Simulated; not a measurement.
# Fe (P6_3/mmc): which magnetic order lies lowest

Which of a few magnetic orders of Fe (P6_3/mmc) is lowest at one geometry? The run doesn't test whether this is the element's stable form.

This is Fe in the hcp structure; at room conditions it is bcc.

Method: DFT PBE, scalar-relativistic, plane waves, PAW.

## 1. The system as given

Symmetry: P6_3/mmc, No. 194, hexagonal system. Conventional cell: a = 2.461 Å, b = 2.461 Å, c = 3.887 Å, α = 90.00°, β = 90.00°, γ = 120.00°. Fe (site symmetry -6m2) has 12 Fe at 2.41 to 2.46 Å as nearest neighbours.

Structure file:

```cif
data_structure
_symmetry_space_group_name_H-M 'P6_3/mmc'
_symmetry_Int_Tables_number 194
_cell_length_a 2.4610
_cell_length_b 2.4610
_cell_length_c 3.8875
_cell_angle_alpha 90.000
_cell_angle_beta 90.000
_cell_angle_gamma 120.000
_cell_volume 20.39
loop_
_atom_site_label
_atom_site_type_symbol
_atom_site_symmetry_multiplicity
_atom_site_Wyckoff_symbol
_atom_site_fract_x
_atom_site_fract_y
_atom_site_fract_z
_atom_site_occupancy
Fe1 Fe 2 c 0.33333 0.66667 0.25000 1
```

This cell comes from an earlier session at PBE: 10.195 Å³/atom at 0.00 GPa, on a 20×20×12 mesh.

## 2. Antiferromagnetic, in the cell as typed

Input file input.yaml:

```yaml
crystal:
  lattice:
    - [2.4610419413, 0.0, 0.0]
    - [-1.2305209707, 2.131324841, 0.0]
    - [0.0, 0.0, 3.8874735097]
  atoms:
    - { symbol: Fe, position: [0.3333333333, 0.6666666667, 0.25], spin: 2.5 }
    - { symbol: Fe, position: [0.6666666667, 0.3333333333, 0.75], spin: -2.5 }
basis:
  ecutwfc: 420
  ecutrho_ratio: 4
kpoints:
  mp_grid: { grid: [20, 20, 12] }
hamiltonian:
  xc: pbe
scf:
  occupations: { method: gaussian, width: 0.05 }
  lower_state_search: "off"
output:
  forces: true
  stress: true
  eigenvalues: true
  populations: true
magnetization:
  spin_polarized: true
```

Command:

```sh
dft run input.yaml --threads 1 --pin off --max-ram 2560MiB --backend cpu --events-out ev --progress --plain --runs-dir out
```

What it wrote, cut to the lines that bear on the results:

```text
Warning: RAYON_NUM_THREADS=1 ignored (pool sized by the plan → 1); use --threads N
[...]
Pseudopotentials: kind: paw
Pseudopotential: Fe, paw, valence charge 16, recommended cutoff 420 eV (normal), Fe.paw
Functional definition: PBE
[...]
Crystal: 2 atoms, lattice volume = 20.391 Å³
Basis set: ecut = 420 eV, 391 PW (Γ), exchange–correlation on 36×36×54 points (8 copies of the dense FFT grid, shifted against one another)
Bands: 23, of which v1, the nominal top of the filled ones, is band 16 counted from 1 (15 counted from 0)
Symmetry: 12 space group operations
Space group: P-6m2 (ITA 187), of the structure as read, at distance tolerance 2.7e-5 Å
Magnetic group: BNS 194.267 (UNI 1497), of the structure as read, at distance tolerance 2.7e-5 Å
k-points: 308 of 4800 (time reversal used)
[...]
Starting moments: Σ|m| = 5 μB on 2 of 2 sites
[...]
WARN: the starting moments were not kept: the SCF closed with an absolute magnetisation of 3.1e-5 μB, where they sum to 5 μB in size (2 sites). That is at most 0.1 of that sum. Measured as dr2_m measures the in/out step, that magnetisation stands 8.4e-10 eV from none, at or under the [...]
Spin contamination: 0.0000 ħ² per cell (⟨S²⟩ above its minimum at these occupations)
Per-site moments (μB) at R_I (Å): [(1.623490724771003e-5, 0.9931764579734839), (-1.4277043977928526e-5, 0.9931764579734839)]
Free energy (F): -8960.816232 eV
[...]
E sigma→0 (E₀):  -8960.814901 eV
Entropy (-TS):   -0.002663 eV (-1.331 meV/atom)
Fermi energy:    21.098110 eV
[...]
--- Forces (eV/Å), atoms counted from 1 ---
  atom   1  Fe    -0.00000000    -0.00000000     0.00000000
  atom   2  Fe     0.00000000     0.00000000     0.00000000
[...]
--- Stress (GPa, compression-positive) ---
        0.001788      -0.000000       0.000000
       -0.000000       0.001788       0.000000
        0.000000       0.000000      -0.000425
  P = ⅓ Tr σ = 0.0011 GPa (0.011 kbar)
--- Band table (eV; the first three rows and the last of 616) ---
[... band rows left out ...]
[...]
--- Löwdin populations: 2 sites ---
  site symbol       q [e]    m [muB]
     0     Fe     15.8150     0.0000
     1     Fe     15.8150    -0.0000
  spilling = 0.011561 (of n_electrons = 32.000000)
```

Run time: 98 s. Hardware: 1 thread of Intel Xeon at 2.70GHz, shared host; peak memory 0.56 GiB.

Result: volume 10.195 Å³/atom, pressure 0.00 GPa, no gap, no moment left.

In this order, neighbours among magnetic atoms: 6 of 12 parallel, 0 of 6 parallel (shell by shell, nearest first).

## 3. Ferromagnetic, larger cell

Input file input.yaml:

```yaml
crystal:
  lattice:
    - [2.4610419413, 0.0, 0.0]
    - [-1.2305209707, 2.131324841, 0.0]
    - [0.0, 0.0, 7.7749470194]
  atoms:
    - { symbol: Fe, position: [0.3333333333, 0.6666666667, 0.125], spin: 2.5 }
    - { symbol: Fe, position: [0.6666666667, 0.3333333333, 0.375], spin: 2.5 }
    - { symbol: Fe, position: [0.3333333333, 0.6666666667, 0.625], spin: 2.5 }
    - { symbol: Fe, position: [0.6666666667, 0.3333333333, 0.875], spin: 2.5 }
basis:
  ecutwfc: 420
  ecutrho_ratio: 4
kpoints:
  mp_grid: { grid: [16, 16, 6] }
hamiltonian:
  xc: pbe
scf:
  occupations: { method: gaussian, width: 0.05 }
  lower_state_search: "off"
output:
  forces: true
  stress: true
  eigenvalues: true
  populations: true
magnetization:
  spin_polarized: true
```

Command:

```sh
dft run input.yaml --threads 1 --pin off --max-ram 2560MiB --backend cpu --events-out ev --progress --plain --runs-dir out
```

What it wrote, cut to the lines that bear on the results:

```text
Warning: RAYON_NUM_THREADS=1 ignored (pool sized by the plan → 1); use --threads N
[...]
[... 3 set-up lines as earlier in the session ...]
[...]
Crystal: 4 atoms, lattice volume = 40.782 Å³
Basis set: ecut = 420 eV, 775 PW (Γ), exchange–correlation on 36×36×108 points (8 copies of the dense FFT grid, shifted against one another)
Bands: 45, of which v1, the nominal top of the filled ones, is band 32 counted from 1 (31 counted from 0)
Symmetry: 48 space group operations
[...]
WARN: the starting moments were not kept: the SCF closed with an absolute magnetisation of 3.5e-6 μB, where they sum to 10 μB in size (4 sites). That is at most 0.1 of that sum. Measured as dr2_m measures the in/out step, that magnetisation stands 5.6e-12 eV from none, at or under the [...]
  atom   2  Fe     0.00000000    -0.00000000     0.00000000
  atom   3  Fe    -0.00000000    -0.00000000     0.00000000
  atom   4  Fe    -0.00000000    -0.00000000     0.00000000
[...]
--- Stress (GPa, compression-positive) ---
       -0.017445      -0.000000       0.000000
       -0.000000      -0.017445       0.000000
        0.000000       0.000000      -0.059873
  P = ⅓ Tr σ = -0.0316 GPa (-0.316 kbar)
--- Band table (eV; the first three rows and the last of 240) ---
[...]
--- Löwdin populations: 4 sites ---
  site symbol       q [e]    m [muB]
     0     Fe     15.8150    -0.0000
     1     Fe     15.8150    -0.0000
     2     Fe     15.8150    -0.0000
     3     Fe     15.8150    -0.0000
  spilling = 0.011560 (of n_electrons = 64.000000)
```

It took 64 s on 1 thread of Intel Xeon at 2.70GHz, shared host; peak memory 0.57 GiB.

This gives: volume 10.195 Å³/atom, pressure -0.03 GPa, metallic, no moment left.

## 4. Antiferromagnetic, propagation vector (0, 0, 1/2)

input.yaml, as its differences from that of step 3:

```diff
@@ -8,4 +8,4 @@
     - { symbol: Fe, position: [0.6666666667, 0.3333333333, 0.375], spin: 2.5 }
-    - { symbol: Fe, position: [0.3333333333, 0.6666666667, 0.625], spin: 2.5 }
-    - { symbol: Fe, position: [0.6666666667, 0.3333333333, 0.875], spin: 2.5 }
+    - { symbol: Fe, position: [0.3333333333, 0.6666666667, 0.625], spin: -2.5 }
+    - { symbol: Fe, position: [0.6666666667, 0.3333333333, 0.875], spin: -2.5 }
 basis:
```

Command:

```sh
dft run input.yaml --threads 1 --pin off --max-ram 2560MiB --backend cpu --events-out ev --progress --plain --runs-dir out
```

What it wrote, cut to the lines that bear on the results:

```text
Warning: RAYON_NUM_THREADS=1 ignored (pool sized by the plan → 1); use --threads N
[...]
[... 3 set-up lines as earlier in the session ...]
[...]
Crystal: 4 atoms, lattice volume = 40.782 Å³
Basis set: ecut = 420 eV, 775 PW (Γ), exchange–correlation on 36×36×108 points (8 copies of the dense FFT grid, shifted against one another)
Bands: 45, of which v1, the nominal top of the filled ones, is band 32 counted from 1 (31 counted from 0)
[... 1 set-up line as earlier in the session ...]
[...]
WARN: the starting moments were not kept: the SCF closed with an absolute magnetisation of 8.4e-5 μB, where they sum to 10 μB in size (4 sites). That is at most 0.1 of that sum. Measured as dr2_m measures the in/out step, that magnetisation stands 3.1e-9 eV from none, at or under the [...]
  atom   3  Fe    -0.00000000    -0.00000000     0.00000400
  atom   4  Fe     0.00000000     0.00000000    -0.00000400
[...]
--- Stress (GPa, compression-positive) ---
       -0.017489      -0.000000      -0.000000
       -0.000000      -0.017489      -0.000000
       -0.000000       0.000000      -0.059903
  P = ⅓ Tr σ = -0.0316 GPa (-0.316 kbar)
--- Band table (eV; the first three rows and the last of 324) ---
[...]
--- Löwdin populations: 4 sites ---
  site symbol       q [e]    m [muB]
     0     Fe     15.8150     0.0000
     1     Fe     15.8150     0.0000
     2     Fe     15.8150    -0.0000
     3     Fe     15.8150    -0.0000
  spilling = 0.011560 (of n_electrons = 64.000000)
```

Run time: 53 s. Hardware: 1 thread of Intel Xeon at 2.70GHz, shared host; peak memory 0.6 GiB.

Read off: volume 10.195 Å³/atom, pressure -0.03 GPa, no gap, no moment left.

In this order, neighbours among magnetic atoms: 9 of 12 parallel, 3 of 6 parallel (shell by shell, nearest first).

## 5. Ferromagnetic, larger cell

Input file input.yaml:

```yaml
crystal:
  lattice:
    - [-2.4610419413, 0.0, 0.0]
    - [0.0, 0.0, -3.8874735097]
    - [1.0e-10, -4.262649682, 0.0]
  atoms:
    - { symbol: Fe, position: [0.0, -0.25, -0.3333333333], spin: 2.5 }
    - { symbol: Fe, position: [-0.5, -0.75, -0.1666666667], spin: 2.5 }
    - { symbol: Fe, position: [0.5, -0.25, 0.1666666667], spin: 2.5 }
    - { symbol: Fe, position: [0.0, -0.75, 0.3333333333], spin: 2.5 }
basis:
  ecutwfc: 420
  ecutrho_ratio: 4
kpoints:
  mp_grid: { grid: [14, 10, 8] }
hamiltonian:
  xc: pbe
scf:
  occupations: { method: gaussian, width: 0.05 }
  lower_state_search: "off"
output:
  forces: true
  stress: true
  eigenvalues: true
  populations: true
magnetization:
  spin_polarized: true
```

Command:

```sh
dft run input.yaml --threads 1 --pin off --max-ram 2560MiB --backend cpu --events-out ev --progress --plain --runs-dir out
```

What it wrote, cut to the lines that bear on the results:

```text
Warning: RAYON_NUM_THREADS=1 ignored (pool sized by the plan → 1); use --threads N
[...]
[... 3 set-up lines as earlier in the session ...]
[...]
Crystal: 4 atoms, lattice volume = 40.782 Å³
Basis set: ecut = 420 eV, 807 PW (Γ), exchange–correlation on 36×54×60 points (8 copies of the dense FFT grid, shifted against one another)
Bands: 45, of which v1, the nominal top of the filled ones, is band 32 counted from 1 (31 counted from 0)
Symmetry: 16 space group operations
[...]
WARN: the starting moments were not kept: the SCF closed with an absolute magnetisation of 2.6e-5 μB, where they sum to 10 μB in size (4 sites). That is at most 0.1 of that sum. Measured as dr2_m measures the in/out step, that magnetisation stands 3.2e-10 eV from none, at or under the [...]
  atom   2  Fe     0.00000000    -0.01133040    -0.00000000
  atom   3  Fe    -0.00000000     0.01133040     0.00000000
  atom   4  Fe     0.00000000    -0.01133040    -0.00000000
[...]
--- Stress (GPa, compression-positive) ---
       -0.189939      -0.000000       0.000000
       -0.000000      -0.089173       0.000000
        0.000000       0.000000       0.399812
  P = ⅓ Tr σ = 0.0402 GPa (0.402 kbar)
--- Band table (eV; the first three rows and the last of 480) ---
[...]
--- Löwdin populations: 4 sites ---
  site symbol       q [e]    m [muB]
     0     Fe     15.8157     0.0000
     1     Fe     15.8157     0.0000
     2     Fe     15.8157     0.0000
     3     Fe     15.8157     0.0000
  spilling = 0.011518 (of n_electrons = 64.000000)
```

It took 2.4 min on 1 thread of Intel Xeon at 2.70GHz, shared host; peak memory 0.81 GiB.

Result: volume 10.195 Å³/atom, pressure 0.04 GPa, a metal on this mesh, no moment left.

[end of part 1 of 3]
